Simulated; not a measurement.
# GaPHO (doublet): from a generated start to a stationary point

Where does this start of GaPHO (doublet) end when it is relaxed?

Method: UKS PBE0/def2-TZVP; program: unnamed code, Gaussian basis.

### Step 1. The starting structure

4 atoms, charge 0, spin multiplicity 2.

Atoms are counted from 1 here; the program's logs count them from 0.

Bond lengths: O1–Ga2 1.627 Å, Ga2–P3 2.370 Å, P3–H4 1.411 Å. Angles: O1–Ga2–P3 178.7°, Ga2–P3–H4 89.1°.

The start was built by rule and, where that kept it together, relaxed with GFN2-xTB. Sticks and bond lists go by distance. No spin-orbit coupling is included. 

### Step 2. The run

File in.yaml:

```yaml
crystal:
  periodic: [false, false, false]
  atoms:
    - {symbol: O, position_ang: [-2.201070, -1.028277, -0.005703]}
    - {symbol: Ga, position_ang: [-0.648348, -0.543296, -0.006583]}
    - {symbol: P, position_ang: [1.630025, 0.110915, -0.003124]}
    - {symbol: H, position_ang: [1.219393, 1.460658, 0.015410]}
basis:
  gaussian: {orbitals: def2-TZVP}
magnetization: {spin_polarized: true, initial_magnetization: 1}
hamiltonian: {xc: pbe0}
relax: {f_tol: 0.004, max_steps: 80}
```

Run with:

```bash
dft run in.yaml --threads 1 --pin off --events-out ev --progress --plain --max-ram 2176MiB
```

Log:

```text
Functional definition: PBE0
  name "PBE0"
  cite "Adamo & Barone, J. Chem. Phys. 110, 6158 (1999) doi:10.1063/1.478522"
  cite "Perdew, Burke & Ernzerhof, Phys. Rev. Lett. 77, 3865 (1996) doi:10.1103/PhysRevLett.77.3865"
  parent pbe
  parameter a = 0.25
  parameter kappa = 0.804
  parameter beta = 0.06672455060314922
  exchange = (1 - a)*pbe_x(kappa = kappa, mu = beta*pi^2/3) + a*exact_x
  correlation = pbe_c(beta = beta)
890 factors; their error is unknown
mean field evaluation 1: about -63705.9003 eV, gradient 5.4e1 eV
mean field evaluation 2: about -63518.4234 eV, gradient 1.4e2 eV
mean field evaluation 4: about -63715.4961 eV, gradient 2.1e1 eV
mean field evaluation 8: about -63716.9260 eV, gradient 4.8e-1 eV
mean field evaluation 16: about -63717.1247 eV, gradient 9.6e-4 eV
mean field -63717.12470719 eV, -2341.5611439708 hartree, gradient 5.2e-5 eV, S^2 0.758786; 0 other end points of the search recorded, 0 dependent functions left out
the calculation of the forces begins
reference -63717.12473302 eV, -2341.5611449200 hartree; 28, 27 occupied and 94, 95 virtual orbitals, 890 factors
relax step   1: F+E_penalty+E_count = -63717.12470719 eV  Δ(F+E_penalty+E_count) = +0.000e0 eV  max|allowed force component| = 1.871e0 eV/Å  Δτ_max = 0.0000 Å  (38 SCF iters, accepted)
these checks for a lower state are left out or cut short: starts, cluster_reference, orbital_swaps, neighbouring_geometries, increment
890 factors; their error is unknown
mean field -63717.18775498 eV, -2341.5634609346 hartree, gradient 2.3e-5 eV, S^2 0.760520; 0 other end points of the search recorded, 0 dependent functions left out
the calculation of the forces begins
reference -63717.18778062 eV, -2341.5634618766 hartree; 28, 27 occupied and 94, 95 virtual orbitals, 890 factors
relax step   2: F+E_penalty+E_count = -63717.18775498 eV  Δ(F+E_penalty+E_count) = -6.305e-2 eV  max|allowed force component| = 5.481e-1 eV/Å  Δτ_max = 0.0469 Å  (44 SCF iters, accepted)
these checks for a lower state are left out or cut short: starts, cluster_reference, orbital_swaps, neighbouring_geometries, increment
890 factors; their error is unknown
mean field evaluation 32: about -63717.1915 eV, gradient 4.5e-5 eV
mean field -63717.19146950 eV, -2341.5635974404 hartree, gradient 2.3e-5 eV, S^2 0.761352; 0 other end points of the search recorded, 0 dependent functions left out
the calculation of the forces begins
reference -63717.19149509 eV, -2341.5635983808 hartree; 28, 27 occupied and 94, 95 virtual orbitals, 890 factors
relax step   3: F+E_penalty+E_count = -63717.19146950 eV  Δ(F+E_penalty+E_count) = -3.715e-3 eV  max|allowed force component| = 5.222e-2 eV/Å  Δτ_max = 0.0115 Å  (44 SCF iters, accepted)
these checks for a lower state are left out or cut short: starts, cluster_reference, orbital_swaps, neighbouring_geometries, increment
890 factors; their error is unknown
mean field -63717.19152192 eV, -2341.5635993669 hartree, gradient 2.6e-5 eV, S^2 0.761367; 0 other end points of the search recorded, 0 dependent functions left out
the calculation of the forces begins
reference -63717.19154751 eV, -2341.5636003074 hartree; 28, 27 occupied and 94, 95 virtual orbitals, 890 factors
relax step   4: F+E_penalty+E_count = -63717.19152192 eV  Δ(F+E_penalty+E_count) = -5.242e-5 eV  max|allowed force component| = 6.727e-3 eV/Å  Δτ_max = 0.0059 Å  (32 SCF iters, accepted)
these checks for a lower state are left out or cut short: starts, cluster_reference, orbital_swaps, neighbouring_geometries, increment
890 factors; their error is unknown
mean field -63717.19153423 eV, -2341.5635998195 hartree, gradient 7.3e-5 eV, S^2 0.761371; 0 other end points of the search recorded, 0 dependent functions left out
the calculation of the forces begins
reference -63717.19155983 eV, -2341.5636007600 hartree; 28, 27 occupied and 94, 95 virtual orbitals, 890 factors
relax step   5: F+E_penalty+E_count = -63717.19153423 eV  Δ(F+E_penalty+E_count) = -1.232e-5 eV  max|allowed force component| = 3.465e-3 eV/Å  Δτ_max = 0.0016 Å  (30 SCF iters, accepted)
890 factors; their error is unknown
mean field evaluation 64: about -63717.1915 eV, gradient 1.2e-3 eV
mean field -63717.19153423 eV, -2341.5635998195 hartree, gradient 7.3e-5 eV, S^2 0.761371; 3 other end points of the search recorded, 0 dependent functions left out
the calculation of the forces begins
reference -63717.19155983 eV, -2341.5636007600 hartree; 28, 27 occupied and 94, 95 virtual orbitals, 890 factors
Total energy: -63717.19155983 eV, -2341.5636007600 hartree
Atom 0 at    -2.173126    -1.008100    -0.006409 Å, force     0.003465     0.001031     0.000019 eV/Å
Atom 1 at    -0.595724    -0.525410    -0.005026 Å, force    -0.002825    -0.001286    -0.000037 eV/Å
Atom 2 at     1.585510     0.081978    -0.003948 Å, force    -0.001300     0.000007     0.000016 eV/Å
Atom 3 at     1.183339     1.451532     0.015383 Å, force     0.000661     0.000247     0.000002 eV/Å
Dipole moment:     0.916869     0.379435     0.002108 e Å
```

Run time: 43 s. Hardware: 1 thread of Arm Neoverse V1, shared host; peak memory 0.3 GiB.

Step by step:

| step | energy from step 1 (eV) | largest force component (eV/Å) |
| --- | --- | --- |
| 1 | 0.0000 | 1.8711 |
| 2 | -0.0630 | 0.5481 |
| 3 | -0.0668 | 0.0522 |
| 4 | -0.0668 | 0.0067 |
| 5 | -0.0668 | 0.0035 |

Bond lengths before and after, largest changes first:

| bond | before (Å) | after (Å) | change (Å) |
| --- | --- | --- | --- |
| Ga2–P3 | 2.370 | 2.264 | -0.106 |
| O1–Ga2 | 1.627 | 1.650 | +0.023 |
| P3–H4 | 1.411 | 1.428 | +0.017 |

Mulliken charges at the end point, from the report:

| atom | value (e) |
| --- | --- |
| O1 | -0.50 |
| Ga2 | 0.48 |
| P3 | -0.09 |
| H4 | 0.11 |

At the end: Bond lengths: O1–Ga2 1.650 Å, Ga2–P3 2.264 Å, P3–H4 1.428 Å. Angles: O1–Ga2–P3 178.5°, Ga2–P3–H4 89.2°.

### Step 3. Results

| quantity | value |
| --- | --- |
| steps | 5 |
| energy gained | 0.067 eV |
| shift from the start (rms) | 0.046 Å |
| total energy | -63717.1916 eV |
| dipole moment | 4.77 D |
| ⟨S²⟩ | 0.761 |

What this shows: The bonds of the start are those of the end. Ga2–P3 went from 2.370 to 2.264 Å. No vibrations were run, so this is a stationary point, not a proven minimum, and this spin need not be the ground state's.
